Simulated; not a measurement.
**Si: a line through an energy map**

How does the energy of Si (Fd-3m, No. 227; 2 atoms in the cell) vary with volume per atom, at c/a of the conventional cell = 0.964?

Computed with an electronic-structure code (DFT PBE, scalar-relativistic, plane waves, PAW, unless a step's input says otherwise).

73 further runs of the same task are left out: 73 set aside as unsound or not needed.

### 1 The structure to begin with

The structure is cubic, space group Fd-3m (No. 227). The conventional cell has a = 5.470 Å, b = 5.470 Å, c = 5.470 Å, α = 90.00°, β = 90.00°, γ = 90.00°. Si (site symmetry -43m) has 4 Si at 2.37 Å as nearest neighbours.

Coordinates:

```cif
data_structure
_symmetry_space_group_name_H-M 'Fd-3m:1'
_symmetry_Int_Tables_number 227
_cell_length_a 5.4695
_cell_length_b 5.4695
_cell_length_c 5.4695
_cell_angle_alpha 90.000
_cell_angle_beta 90.000
_cell_angle_gamma 90.000
_cell_volume 163.62
loop_
_atom_site_label
_atom_site_type_symbol
_atom_site_symmetry_multiplicity
_atom_site_Wyckoff_symbol
_atom_site_fract_x
_atom_site_fract_y
_atom_site_fract_z
_atom_site_occupancy
Si1 Si 8 a 0.50000 0.00000 0.50000 1
```

It is the result of an earlier relaxation at this level (volume 20.45 Å³/atom; gap on the mesh: 0.62 eV).

### 2 Plan of the line

The energy is mapped over volume and the cell's shape.

- volume per atom: 11 values from 18.00 to 22.91 Å³
- c/a of the conventional cell: 11 values from 0.834 to 1.200

Nothing else is relaxed (symmetry fixes all fractional coordinates). Energies count from the relaxed crystal. Points are written as (first, second).

### 3 The run at (18.00 Å³, 0.964)

File input.yaml:

```yaml
crystal:
  lattice:
    - [0.0, 2.6526425808, 2.5579432407]
    - [2.6526425808, 0.0, 2.5579432407]
    - [2.6526425808, 2.6526425808, 0.0]
  atoms:
    - { symbol: Si, position: [0.5, 0.5, 0.5] }
    - { symbol: Si, position: [0.75, 0.75, 0.75] }
basis:
  ecutwfc: 420
kpoints:
  mp_grid: { grid: [10, 10, 10] }
hamiltonian:
  xc: pbe
  pseudopotentials: { kind: paw, paw: { folder: soft_1 } }
scf:
  occupations: { method: gaussian, width: 0.05 }
output:
  forces: true
  stress: true
  eigenvalues: true
```

On the command line:

```
$ dft run input.yaml --threads 1 --pin off --max-ram 2048MiB --backend cpu --events-out ev --progress --plain --runs-dir out
```

Standard output, shortened:

```text
Warning: RAYON_NUM_THREADS=1 ignored (pool sized by the plan → 1); use --threads N
[...]
Pseudopotentials: kind: paw
Pseudopotential: Si, paw, valence charge 4, recommended cutoff 420 eV (normal), <dir>
Functional definition: PBE
[...]
Crystal: 2 atoms, lattice volume = 35.998 Å³
Basis set: ecut = 420 eV, 693 PW (Γ), exchange–correlation on 50×50×54 points (8 copies of the dense FFT grid, shifted against one another)
Bands: 8, of which v1, the nominal top of the filled ones, is band 4 counted from 1 (3 counted from 0)
Symmetry: 16 space group operations
Space group: I41/amd (ITA 141), of the structure as read, at distance tolerance 3.3e-5 Å
k-points: 102 of 1000
[...]
SCF iter   1: F=—  HF=-1271.656513 eV  |F-HF|=—  |Δ(HF+E_count)|=         —  Δρ=5.29e-2  dr2=9.15e-1  ethr=3.10e-3  ⟨swp⟩=6.6  Hψ=7924  notcnv=0
[...]
SCF iter   6: F=-1271.409450 eV  HF=-1271.409450 eV  |F-HF|=8.35e-10  |Δ(HF+E_count)|=   1.66e-7  Δρ=1.23e-6  dr2=8.40e-10  ethr=1.18e-9  ⟨swp⟩=2.8  Hψ=2965  notcnv=0
[...]
SCF converged after 6 iterations
Free energy (F): -1271.409450 eV
[...]
E sigma→0 (E₀):  -1271.409414 eV
Entropy (-TS):   -0.000073 eV (-0.036 meV/atom)
Fermi energy:    7.535782 eV
[...]
--- Forces (eV/Å), atoms counted from 1 ---
  atom   1  Si    -0.00000000     0.00000000     0.00000000
  atom   2  Si    -0.00000000     0.00000000     0.00000000
[...]
--- Stress (GPa, compression-positive) ---
       13.829738       0.000000       0.000000
        0.000000      13.829738       0.000000
        0.000000       0.000000      16.843315
  P = ⅓ Tr σ = 14.8343 GPa (148.343 kbar)
--- Band table (eV; the first three rows and the last of 102) ---
  k-point 0: bands = ["-5.3360", "7.3126", "7.3126", "7.5699", "9.9164", "10.0408", "10.0408", "12.0084"]
[...]
```

It took 0.78 s on 1 thread of AMD EPYC 9R45 (Zen 5), shared host; peak memory 0.35 GiB.

That is 107 meV/atom from the zero.

### 4 The run at (18.49 Å³, 0.964)

Edit input.yaml of step 3 so:

```diff
@@ -2,5 +2,5 @@
   lattice:
-    - [0.0, 2.6526425808, 2.5579432407]
-    - [2.6526425808, 0.0, 2.5579432407]
-    - [2.6526425808, 2.6526425808, 0.0]
+    - [0.0, 2.6765472516, 2.5809945147]
+    - [2.6765472516, 0.0, 2.5809945147]
+    - [2.6765472516, 2.6765472516, 0.0]
   atoms:
```

On the command line:

```
$ dft run input.yaml --threads 1 --pin off --max-ram 2048MiB --backend cpu --events-out ev --progress --plain --runs-dir out
```

Standard output, shortened:

```text
[...]
SCF converged after 6 iterations
Free energy (F): -1271.488599 eV
[...]
E sigma→0 (E₀):  -1271.488564 eV
Entropy (-TS):   -0.000069 eV (-0.035 meV/atom)
Fermi energy:    7.265960 eV
[...]
--- Forces (eV/Å), atoms counted from 1 ---
  atom   1  Si     0.00000000     0.00000000     0.00000000
  atom   2  Si     0.00000000     0.00000000     0.00000000
[...]
--- Stress (GPa, compression-positive) ---
       10.025744       0.000000       0.000000
        0.000000      10.025744       0.000000
        0.000000       0.000000      13.164735
  P = ⅓ Tr σ = 11.0721 GPa (110.721 kbar)
--- Band table (eV; the first three rows and the last of 102) ---
  k-point 0: bands = ["-5.4424", "7.0056", "7.0056", "7.2602", "9.5993", "9.7263", "9.7263", "11.3729"]
[...]
```

It took 0.72 s on 1 thread of AMD EPYC 9R45 (Zen 5), shared host; peak memory 0.33 GiB.

That is 67 meV/atom from the zero.

### 5 The run at (18.98 Å³, 0.964)

Edit input.yaml of step 4 so:

```diff
@@ -2,5 +2,5 @@
   lattice:
-    - [0.0, 2.6765472516, 2.5809945147]
-    - [2.6765472516, 0.0, 2.5809945147]
-    - [2.6765472516, 2.6765472516, 0.0]
+    - [0.0, 2.6999849733, 2.6035955098]
+    - [2.6999849733, 0.0, 2.6035955098]
+    - [2.6999849733, 2.6999849733, 0.0]
   atoms:
```

On the command line:

```
$ dft run input.yaml --threads 1 --pin off --max-ram 2048MiB --backend cpu --events-out ev --progress --plain --runs-dir out
```

Standard output, shortened:

```text
Warning: RAYON_NUM_THREADS=1 ignored (pool sized by the plan → 1); use --threads N
[...]
[... 3 set-up lines as earlier in the session ...]
[...]
Crystal: 2 atoms, lattice volume = 37.960 Å³
Basis set: ecut = 420 eV, 741 PW (Γ), exchange–correlation on 54×54×54 points (8 copies of the dense FFT grid, shifted against one another)
Bands: 8, of which v1, the nominal top of the filled ones, is band 4 counted from 1 (3 counted from 0)
[... 1 set-up line as earlier in the session ...]
Space group: I41/amd (ITA 141), of the structure as read, at distance tolerance 3.4e-5 Å
k-points: 102 of 1000
[...]
SCF iter   1: F=—  HF=-1271.757256 eV  |F-HF|=—  |Δ(HF+E_count)|=         —  Δρ=4.95e-2  dr2=8.45e-1  ethr=3.10e-3  ⟨swp⟩=6.6  Hψ=7924  notcnv=0
[...]
SCF iter   6: F=-1271.545984 eV  HF=-1271.545984 eV  |F-HF|=3.24e-9  |Δ(HF+E_count)|=   6.20e-8  Δρ=2.67e-6  dr2=4.03e-9  ethr=1.25e-9  ⟨swp⟩=6.3  Hψ=4617  notcnv=0
[...]
SCF converged after 6 iterations
Free energy (F): -1271.545984 eV
[...]
E sigma→0 (E₀):  -1271.545967 eV
Entropy (-TS):   -0.000035 eV (-0.018 meV/atom)
Fermi energy:    7.003973 eV
[...]
--- Forces (eV/Å), atoms counted from 1 ---
  atom   1  Si     0.00000000    -0.00000000     0.00000000
  atom   2  Si     0.00000000    -0.00000000     0.00000000
[...]
--- Stress (GPa, compression-positive) ---
        6.685372       0.000000       0.000000
        0.000000       6.685372       0.000000
        0.000000       0.000000       9.911523
  P = ⅓ Tr σ = 7.7608 GPa (77.608 kbar)
--- Band table (eV; the first three rows and the last of 102) ---
  k-point 0: bands = ["-5.5431", "6.7143", "6.7143", "6.9662", "9.2973", "9.4267", "9.4267", "10.7672"]
[...]
```

Wall time 0.73 s (1 thread of AMD EPYC 9R45 (Zen 5), shared host); peak memory 0.35 GiB.

On the map this point reads 39 meV/atom.

### 6 Changing settings: starting moments, xc lda, mixing.algorithm msr1, mixing.beta 0.9, spin_polarized true, ecutwfc left out

File input.yaml:

```yaml
crystal:
  lattice:
    - [0.0, 2.6999849733, 2.6035955098]
    - [2.6999849733, 0.0, 2.6035955098]
    - [2.6999849733, 2.6999849733, 0.0]
  atoms:
    - { symbol: Si, position: [0.5, 0.5, 0.5], spin: 0.2 }
    - { symbol: Si, position: [0.75, 0.75, 0.75], spin: 0.2 }
kpoints:
  mp_grid: { grid: [10, 10, 10] }
hamiltonian:
  xc: lda
  pseudopotentials: { kind: paw, paw: { folder: soft_1 } }
scf:
  occupations: { method: gaussian, width: 0.05 }
  mixing: { algorithm: msr1, beta: 0.9 }
output:
  forces: true
  eigenvalues: true
  stress: true
magnetization:
  spin_polarized: true
```

On the command line:

```
$ dft run input.yaml --threads 1 --pin off --max-ram 2048MiB --backend cpu --events-out ev --progress --plain --runs-dir out
```

Standard output, shortened:

```text
Warning: <dir> the record states the generating functional pbe (its physics header spells it `PBE`), which answers neither for hamiltonian.xc's functional nor for the lda family's — results may be inconsistent (PPs are generated against a specific XC)
Warning: RAYON_NUM_THREADS=1 ignored (pool sized by the plan → 1); use --threads N
[...]
[... 2 set-up lines as earlier in the session ...]
Functional definition: SPW92
[...]
Crystal: 2 atoms, lattice volume = 37.960 Å³
Basis set: ecut = 420 eV, 741 PW (Γ)
Bands: 9, of which v1, the nominal top of the filled ones, is band 4 counted from 1 (3 counted from 0)
[... 2 set-up lines as earlier in the session ...]
Magnetic group: BNS 141.551 (UNI 1211), of the structure as read, at distance tolerance 3.4e-5 Å
k-points: 102 of 1000
[...]
Starting moments: Σ|m| = 0.4 μB on 2 of 2 sites
[...]
WARN: the starting moments were not kept: the SCF closed with an absolute magnetisation of 1.8e-7 μB, where they sum to 0.4 μB in size (2 sites). That is at most 0.1 of that sum. Measured as dr2_m measures the in/out step, that magnetisation stands 4.8e-15 eV from none, at or under the [...]
SCF converged after 8 iterations
Magnetization: -0.0000 μB (4.0000 up, 4.0000 down)
Absolute magnetization: 0.0000 μB (∫|ρ↑−ρ↓|, with the PAW one-centre terms)
Spin contamination: 0.0000 ħ² per cell (⟨S²⟩ above its minimum at these occupations)
Per-site moments (μB) at R_I (Å): [(1.9709840265422295e-8, 0.953190735430267), (1.970984025508801e-8, 0.953190735430267)]
Free energy (F): -1217.273451 eV
[...]
E sigma→0 (E₀):  -1217.273412 eV
Entropy (-TS):   -0.000077 eV (-0.039 meV/atom)
Fermi energy:    6.766935 eV
[...]
--- Forces (eV/Å), atoms counted from 1 ---
  atom   1  Si     0.00000000     0.00000000     0.00000000
  atom   2  Si    -0.00000000     0.00000000     0.00000000
[...]
--- Stress (GPa, compression-positive) ---
        2.787256       0.000000       0.000000
        0.000000       2.787256       0.000000
        0.000000       0.000000       5.964707
  P = ⅓ Tr σ = 3.8464 GPa (38.464 kbar)
--- Band table (eV; the first three rows and the last of 204) ---
  k-point 0 ↑: bands = ["-5.7258", "6.5323", "6.5323", "6.7818", "9.0829", "9.2108", "9.2108", "10.4013", "14.0419"]
[...]
```

Run time: 3.3 s. Hardware: 1 thread of AMD EPYC 9R45 (Zen 5), shared host; peak memory 0.37 GiB.

| run | ending | energy change | pressure (GPa) | gap (eV) | force (eV/Å) | cycles | time |
| --- | --- | --- | --- | --- | --- | --- | --- |
| step 5 | converged | - | 7.8 | 0.09 | 0.00 | 6 | 0.73 s |
| variant | converged | not comparable | 3.8 | 0.00 | 0.00 | 8 | 3.3 s |

After a change of functional the difference of the totals has no physical meaning; the pressure goes from 7.8 to 3.8 GPa and the gap on the mesh closes (it was 0.09 eV). The spin polarisation changed too.

### 7 The run at (19.47 Å³, 0.964)

Edit input.yaml of step 5 so:

```diff
@@ -2,5 +2,5 @@
   lattice:
-    - [0.0, 2.6999849733, 2.6035955098]
-    - [2.6999849733, 0.0, 2.6035955098]
-    - [2.6999849733, 2.6999849733, 0.0]
+    - [0.0, 2.7230693171, 2.6258557425]
+    - [2.7230693171, 0.0, 2.6258557425]
+    - [2.7230693171, 2.7230693171, 0.0]
   atoms:
```

On the command line:

```
$ dft run input.yaml --threads 1 --pin off --max-ram 2048MiB --backend cpu --events-out ev --progress --plain --runs-dir out
```

Standard output, shortened:

```text
Warning: RAYON_NUM_THREADS=1 ignored (pool sized by the plan → 1); use --threads N
[...]
[... 3 set-up lines as earlier in the session ...]
[...]
Crystal: 2 atoms, lattice volume = 38.942 Å³
Basis set: ecut = 420 eV, 741 PW (Γ), exchange–correlation on 54×54×54 points (8 copies of the dense FFT grid, shifted against one another)
Bands: 8, of which v1, the nominal top of the filled ones, is band 4 counted from 1 (3 counted from 0)
[... 2 set-up lines as earlier in the session ...]
k-points: 102 of 1000
[...]
SCF iter   1: F=—  HF=-1271.779683 eV  |F-HF|=—  |Δ(HF+E_count)|=         —  Δρ=4.79e-2  dr2=8.12e-1  ethr=3.10e-3  ⟨swp⟩=6.6  Hψ=7914  notcnv=0
[...]
SCF iter   6: F=-1271.584391 eV  HF=-1271.584391 eV  |F-HF|=1.94e-9  |Δ(HF+E_count)|=   2.38e-8  Δρ=4.46e-6  dr2=1.03e-8  ethr=1.25e-9  ⟨swp⟩=6.5  Hψ=4649  notcnv=0
[...]
SCF converged after 6 iterations
Free energy (F): -1271.584391 eV
[...]
E sigma→0 (E₀):  -1271.584386 eV
Entropy (-TS):   -0.000010 eV (-0.005 meV/atom)
Fermi energy:    6.751711 eV
[...]
--- Forces (eV/Å), atoms counted from 1 ---
  atom   1  Si    -0.00000000     0.00000000     0.00000000
  atom   2  Si     0.00000000     0.00000000     0.00000000
[...]
--- Stress (GPa, compression-positive) ---
        3.742801       0.000000       0.000000
        0.000000       3.742801       0.000000
        0.000000       0.000000       7.013114
  P = ⅓ Tr σ = 4.8329 GPa (48.329 kbar)
--- Band table (eV; the first three rows and the last of 102) ---
  k-point 0: bands = ["-5.6392", "6.4363", "6.4363", "6.6856", "9.0081", "9.1398", "9.1398", "10.1870"]
[...]
```

It took 0.73 s on 1 thread of AMD EPYC 9R45 (Zen 5), shared host; peak memory 0.36 GiB.

Energy on the map's scale: 19 meV/atom.

### 8 Point (19.96 Å³, 0.964)

Edit input.yaml of step 7 so:

```diff
@@ -2,5 +2,5 @@
   lattice:
-    - [0.0, 2.7230693171, 2.6258557425]
-    - [2.7230693171, 0.0, 2.6258557425]
-    - [2.7230693171, 2.7230693171, 0.0]
+    - [0.0, 2.7457687725, 2.6477448273]
+    - [2.7457687725, 0.0, 2.6477448273]
+    - [2.7457687725, 2.7457687725, 0.0]
   atoms:
```

On the command line:

```
$ dft run input.yaml --threads 1 --pin off --max-ram 2048MiB --backend cpu --events-out ev --progress --plain --runs-dir out
```

Standard output, shortened:

```text
[...]
SCF converged after 6 iterations
Free energy (F): -1271.605936 eV
[...]
E sigma→0 (E₀):  -1271.605935 eV
Entropy (-TS):   -0.000002 eV (-0.001 meV/atom)
Fermi energy:    6.510120 eV
[...]
--- Forces (eV/Å), atoms counted from 1 ---
  atom   1  Si    -0.00000000    -0.00000000     0.00000000
  atom   2  Si     0.00000000     0.00000000     0.00000000
[...]
--- Stress (GPa, compression-positive) ---
        1.155705       0.000000       0.000000
        0.000000       1.155705       0.000000
        0.000000       0.000000       4.444004
  P = ⅓ Tr σ = 2.2518 GPa (22.518 kbar)
--- Band table (eV; the first three rows and the last of 102) ---
  k-point 0: bands = ["-5.7306", "6.1715", "6.1715", "6.4180", "8.7316", "8.8653", "8.8653", "9.6320"]
[...]
```

Run time: 0.73 s. Hardware: 1 thread of AMD EPYC 9R45 (Zen 5), shared host; peak memory 0.33 GiB.

That is 9 meV/atom from the zero.

### 9 The run at (20.45 Å³, 0.964)

Edit input.yaml of step 8 so:

```diff
@@ -2,5 +2,5 @@
   lattice:
-    - [0.0, 2.7457687725, 2.6477448273]
-    - [2.7457687725, 0.0, 2.6477448273]
-    - [2.7457687725, 2.7457687725, 0.0]
+    - [0.0, 2.7681010078, 2.6692798018]
+    - [2.7681010078, 0.0, 2.6692798018]
+    - [2.7681010078, 2.7681010078, 0.0]
   atoms:
```

On the command line:

```
$ dft run input.yaml --threads 1 --pin off --max-ram 2048MiB --backend cpu --events-out ev --progress --plain --runs-dir out
```

Standard output, shortened:

```text
[...]
SCF converged after 6 iterations
Free energy (F): -1271.612623 eV
[...]
E sigma→0 (E₀):  -1271.612623 eV
Entropy (-TS):   -0.000000 eV (-0.000 meV/atom)
Fermi energy:    6.278856 eV
[...]
--- Forces (eV/Å), atoms counted from 1 ---
  atom   1  Si     0.00000000    -0.00000000     0.00000000
  atom   2  Si     0.00000000    -0.00000000     0.00000000
[...]
--- Stress (GPa, compression-positive) ---
       -1.118828       0.000000       0.000000
        0.000000      -1.118828       0.000000
        0.000000       0.000000       2.172338
  P = ⅓ Tr σ = -0.0218 GPa (-0.218 kbar)
--- Band table (eV; the first three rows and the last of 102) ---
  k-point 0: bands = ["-5.8177", "5.9189", "5.9189", "6.1627", "8.4668", "8.6023", "8.6023", "9.1009"]
[...]
```

It took 0.77 s on 1 thread of AMD EPYC 9R45 (Zen 5), shared host; peak memory 0.35 GiB.

On the map this point reads 5 meV/atom.

### 10 Grid point (20.94 Å³, 0.964)

Edit input.yaml of step 9 so:

```diff
@@ -2,5 +2,5 @@
   lattice:
-    - [0.0, 2.7681010078, 2.6692798018]
-    - [2.7681010078, 0.0, 2.6692798018]
-    - [2.7681010078, 2.7681010078, 0.0]
+    - [0.0, 2.7900746346, 2.6904689701]
+    - [2.7900746346, 0.0, 2.6904689701]
+    - [2.7900746346, 2.7900746346, 0.0]
   atoms:
```

On the command line:

```
$ dft run input.yaml --threads 1 --pin off --max-ram 2048MiB --backend cpu --events-out ev --progress --plain --runs-dir out
```

Standard output, shortened:

```text
[...]
SCF converged after 6 iterations
Free energy (F): -1271.606230 eV
[...]
E sigma→0 (E₀):  -1271.606230 eV
Entropy (-TS):   -0.000000 eV (-0.000 meV/atom)
Fermi energy:    6.057457 eV
[...]
--- Forces (eV/Å), atoms counted from 1 ---
  atom   1  Si    -0.00000000     0.00000000     0.00000000
  atom   2  Si    -0.00000000     0.00000000     0.00000000
[...]
--- Stress (GPa, compression-positive) ---
       -3.116236       0.000000       0.000000
        0.000000      -3.116236       0.000000
        0.000000       0.000000       0.166832
  P = ⅓ Tr σ = -2.0219 GPa (-20.219 kbar)
--- Band table (eV; the first three rows and the last of 102) ---
  k-point 0: bands = ["-5.9008", "5.6777", "5.6777", "5.9189", "8.2132", "8.3504", "8.3504", "8.5927"]
[...]
```

Wall time 0.76 s (1 thread of AMD EPYC 9R45 (Zen 5), shared host); peak memory 0.36 GiB.

That is 8 meV/atom from the zero.

### 11 Point (21.93 Å³, 0.964)

Edit input.yaml of step 10 so:

```diff
@@ -2,5 +2,5 @@
   lattice:
-    - [0.0, 2.7900746346, 2.6904689701]
-    - [2.7900746346, 0.0, 2.6904689701]
-    - [2.7900746346, 2.7900746346, 0.0]
+    - [0.0, 2.8330163504, 2.7318776667]
+    - [2.8330163504, 0.0, 2.7318776667]
+    - [2.8330163504, 2.8330163504, 0.0]
   atoms:
```

On the command line:

```
$ dft run input.yaml --threads 1 --pin off --max-ram 2048MiB --backend cpu --events-out ev --progress --plain --runs-dir out
```

Standard output, shortened:

```text
Warning: RAYON_NUM_THREADS=1 ignored (pool sized by the plan → 1); use --threads N
[...]
[... 3 set-up lines as earlier in the session ...]
[...]
Crystal: 2 atoms, lattice volume = 43.852 Å³
Basis set: ecut = 420 eV, 877 PW (Γ), exchange–correlation on 54×54×54 points (8 copies of the dense FFT grid, shifted against one another)
Bands: 8, of which v1, the nominal top of the filled ones, is band 4 counted from 1 (3 counted from 0)
[... 1 set-up line as earlier in the session ...]
Space group: I41/amd (ITA 141), of the structure as read, at distance tolerance 3.5e-5 Å
k-points: 102 of 1000
[...]
SCF iter   1: F=—  HF=-1271.691709 eV  |F-HF|=—  |Δ(HF+E_count)|=         —  Δρ=4.11e-2  dr2=6.72e-1  ethr=3.10e-3  ⟨swp⟩=6.5  Hψ=7897  notcnv=0
[...]
SCF iter   6: F=-1271.560335 eV  HF=-1271.560335 eV  |F-HF|=1.15e-8  |Δ(HF+E_count)|=   2.01e-7  Δρ=1.22e-5  dr2=5.86e-8  ethr=1.25e-9  ⟨swp⟩=4.4  Hψ=3825  notcnv=0
[...]
SCF converged after 6 iterations
Free energy (F): -1271.560335 eV
[...]
E sigma→0 (E₀):  -1271.560335 eV
Fermi energy:    5.641743 eV
[...]
--- Forces (eV/Å), atoms counted from 1 ---
  atom   1  Si     0.00000000     0.00000000     0.00000000
  atom   2  Si    -0.00000000     0.00000000     0.00000000
[...]
--- Stress (GPa, compression-positive) ---
       -6.403023       0.000000       0.000000
        0.000000      -6.403023       0.000000
        0.000000       0.000000      -3.161691
  P = ⅓ Tr σ = -5.3226 GPa (-53.226 kbar)
--- Band table (eV; the first three rows and the last of 102) ---
  k-point 0: bands = ["-6.0560", "5.2268", "5.2268", "5.4627", "7.6389", "7.7363", "7.8763", "7.8763"]
[...]
```

Run time: 0.77 s. Hardware: 1 thread of AMD EPYC 9R45 (Zen 5), shared host; peak memory 0.34 GiB.

That is 31 meV/atom from the zero.

[end of part 1 of 2]
